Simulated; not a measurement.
**[Cu(SiH3)2]- (CuSi2H6−): trial inputs and their diagnosis**

2 inputs were typed for [Cu(SiH3)2]- (CuSi2H6−). Each is run as it stands; the log then has to tell whether the result can be used.

Method: the settings change from run to run; program: unnamed code, Gaussian basis.

### Step 1. The molecule

The structure was relaxed beforehand with PBE0-D4/def2-SVPD.

9 atoms, charge -1, spin multiplicity 1.

Atoms are counted from 1 here; the program's logs count them from 0.

Bond lengths: Cu1–Si2 2.329 Å, Cu1–Si6 2.329 Å, Si2–H3 1.524 Å, Si2–H4 1.524 Å, Si2–H5 1.524 Å, Si6–H7 1.524 Å, Si6–H8 1.524 Å, Si6–H9 1.524 Å. Angles: Si2–Cu1–Si6 179.3°, Cu1–Si2–H3 117.3°, Cu1–Si2–H4 117.3°, Cu1–Si2–H5 117.8°, H3–Si2–H4 100.3°, H3–Si2–H5 100.4°, H4–Si2–H5 100.4°, Cu1–Si6–H7 117.7°, Cu1–Si6–H8 117.6°, Cu1–Si6–H9 117.2°, H7–Si6–H8 100.4°, H7–Si6–H9 100.4°, H8–Si6–H9 100.4°.

### Step 2. Attempt 1

in.yaml reads:

```yaml
crystal:
  periodic: [false, false, false]
  atoms:
    - {symbol: Cu, position_ang: [0.006553, 0.017275, 0.000149]}
    - {symbol: Si, position_ang: [-0.000054, -0.011494, 2.328746]}
    - {symbol: H, position_ang: [0.874660, -1.051636, 3.018383]}
    - {symbol: H, position_ang: [-1.332190, -0.271644, 3.021793]}
    - {symbol: H, position_ang: [0.446972, 1.250374, 3.057083]}
    - {symbol: Si, position_ang: [0.002855, 0.019083, -2.328701]}
    - {symbol: H, position_ang: [1.301552, 0.382486, -3.038510]}
    - {symbol: H, position_ang: [-0.967597, 0.959593, -3.033125]}
    - {symbol: H, position_ang: [-0.332750, -1.294025, -3.025810]}
basis:
  gaussian: {orbitals: cc-pVTZ-rifit}
magnetization: {spin_polarized: true, initial_magnetization: 1}
hamiltonian: {xc: {name: r2SCANh}, dispersion: d3bj}
accuracy: high
scf: {omitted_lower_state_checks: [starts]}
```

Command:

```console
$ dft run in.yaml --threads 4 --pin off --events-out ev --progress --plain --max-ram 3916MiB
```

Log:

```text
Warning: the engine holds no damping parameters fitted to this dispersion correction and functional, so the run takes those fitted to r2scanh beside the three-body term, which d3bj leaves out (hamiltonian.dispersion, under Limitations)
Functional definition: r2SCANh
  name "r2SCANh"
  cite "Bursch, Neugebauer, Ehlert & Grimme, J. Chem. Phys. 156, 134105 (2022) doi:10.1063/5.0086040"
  cite "Furness, Kaplan, Ning, Perdew & Sun, J. Phys. Chem. Lett. 11, 8208 (2020) doi:10.1021/acs.jpclett.0c02405"
  cite "Furness, Kaplan, Ning, Perdew & Sun, J. Phys. Chem. Lett. 11, 9248 (2020) doi:10.1021/acs.jpclett.0c03077"
  parent r2scan
  parameter a = 0.1
  parameter k0 = 0.174
  parameter k1 = 0.065
  parameter a1 = 4.9479
  exchange = (1 - a)*r2scan_x(k0 = k0, k1 = k1, a1 = a1) + a*exact_x
  correlation = r2scan_c
these checks for a lower state are left out or cut short: starts
Error: with its integrals the run needs 20.25 GiB of memory, and 3.82 GiB are given
refused for memory
```

It took 8 s on 4 threads of Arm Neoverse V1, shared host; peak memory 0.78 GiB.

What is wrong: Refused before any calculation. The set cc-pVTZ-rifit is made for fitting, not for orbitals. It also asks for charge 0 and multiplicity 2, another species or state than the molecule above. The message speaks of memory, but more memory would only let a meaningless calculation run. Fix: name an orbital basis such as cc-pVTZ, and keep the fitting set for the fitting key, and set charge and spin to those of the species named.

### Step 3. Attempt 2

in.yaml reads:

```yaml
crystal:
  periodic: [false, false, false]
  atoms:
    - {symbol: Cu, position_ang: [0.162178, 0.094271, -0.012126]}
    - {symbol: Si, position_ang: [0.395174, 0.102864, 2.425623]}
    - {symbol: H, position_ang: [0.597367, -1.152424, 3.172339]}
    - {symbol: H, position_ang: [-1.517109, -0.589289, 3.007079]}
    - {symbol: H, position_ang: [0.593602, 1.154765, 3.162958]}
    - {symbol: Si, position_ang: [0.011630, 0.048805, -2.251358]}
    - {symbol: H, position_ang: [1.184171, 0.221830, -3.031351]}
    - {symbol: H, position_ang: [-1.217675, 0.914617, -2.680608]}
    - {symbol: H, position_ang: [-0.351666, -1.328901, -3.079688]}
basis:
  gaussian: {orbitals: def2-TZVPD, final_grid: {core_spheres: 1, valence_spheres: 1, degree: 1}}
total_charge: -2
magnetization: {spin_polarized: true, initial_magnetization: 1}
hamiltonian: {xc: {name: PBE}}
output: {forces: true}
```

The command is unchanged.

Log:

```text
Functional definition: PBE
  name "PBE"
  cite "Perdew, Burke & Ernzerhof, Phys. Rev. Lett. 77, 3865 (1996) doi:10.1103/PhysRevLett.77.3865"
  parent pbe
  parameter kappa = 0.804
  parameter beta = 0.06672455060314922
  exchange = pbe_x(kappa = kappa, mu = beta*pi^2/3)
  correlation = pbe_c(beta = beta)
1325 factors; their error is unknown
mean field evaluation 1: about -59358.6296 eV, gradient 3.5e2 eV
mean field evaluation 2: about -57088.2819 eV, gradient 7.5e2 eV
mean field evaluation 4: about -58376.5089 eV, gradient 7.9e2 eV
mean field evaluation 8: about -60371.4941 eV, gradient 1.4e2 eV
mean field evaluation 16: about -60475.1592 eV, gradient 7.2e-1 eV
mean field evaluation 32: about -60717.2837 eV, gradient 1.3e2 eV
mean field evaluation 64: about -60946.2640 eV, gradient 8.6e-5 eV
mean field evaluation 96: about -60393.0762 eV, gradient 3.0e2 eV
mean field evaluation 128: about -60405.2340 eV, gradient 2.9e2 eV
mean field evaluation 160: about -60401.3524 eV, gradient 3.2e2 eV
mean field evaluation 192: about -60947.2439 eV, gradient 2.2e0 eV
mean field evaluation 224: about -60943.0740 eV, gradient 4.5e-1 eV
mean field evaluation 256: about -60946.3981 eV, gradient 2.7e-1 eV
mean field evaluation 288: about -60942.9158 eV, gradient 1.6e0 eV
mean field evaluation 320: about -60945.3087 eV, gradient 2.9e0 eV
mean field evaluation 352: about -60949.4583 eV, gradient 9.5e0 eV
mean field evaluation 384: about -60940.7339 eV, gradient 1.0e1 eV
mean field evaluation 416: about -60950.0357 eV, gradient 1.6e1 eV
mean field evaluation 448: about -60953.1261 eV, gradient 1.0e0 eV
Error: SIGTERM received: run cancelled behind 477 evaluations of the mean field
```

Wall time 91 s (4 threads of Arm Neoverse V1, shared host).

**Diagnosis.** The clock ran out, after 477 evaluations of the mean field. In the input, basis.gaussian.final_grid.core_spheres is 1; basis.gaussian.final_grid.valence_spheres is 1; basis.gaussian.final_grid.degree is 1. The quadrature can't resolve the density. Fix: use a finer grid. The input also asks for charge -2 and multiplicity 2, not those of the species named; set them back first. Its coordinates are also moved off the relaxed structure.

### Step 4. How the tries ended

```
attempt                  level    ended                                                        cause  time
      1  r2SCANh/cc-pVTZ-rifit  refused  the set cc-pVTZ-rifit is made for fitting, not for orbitals   8 s
      2         PBE/def2-TZVPD  timeout                                               the time limit  91 s
```

In words: 1 refused, 1 timeout.
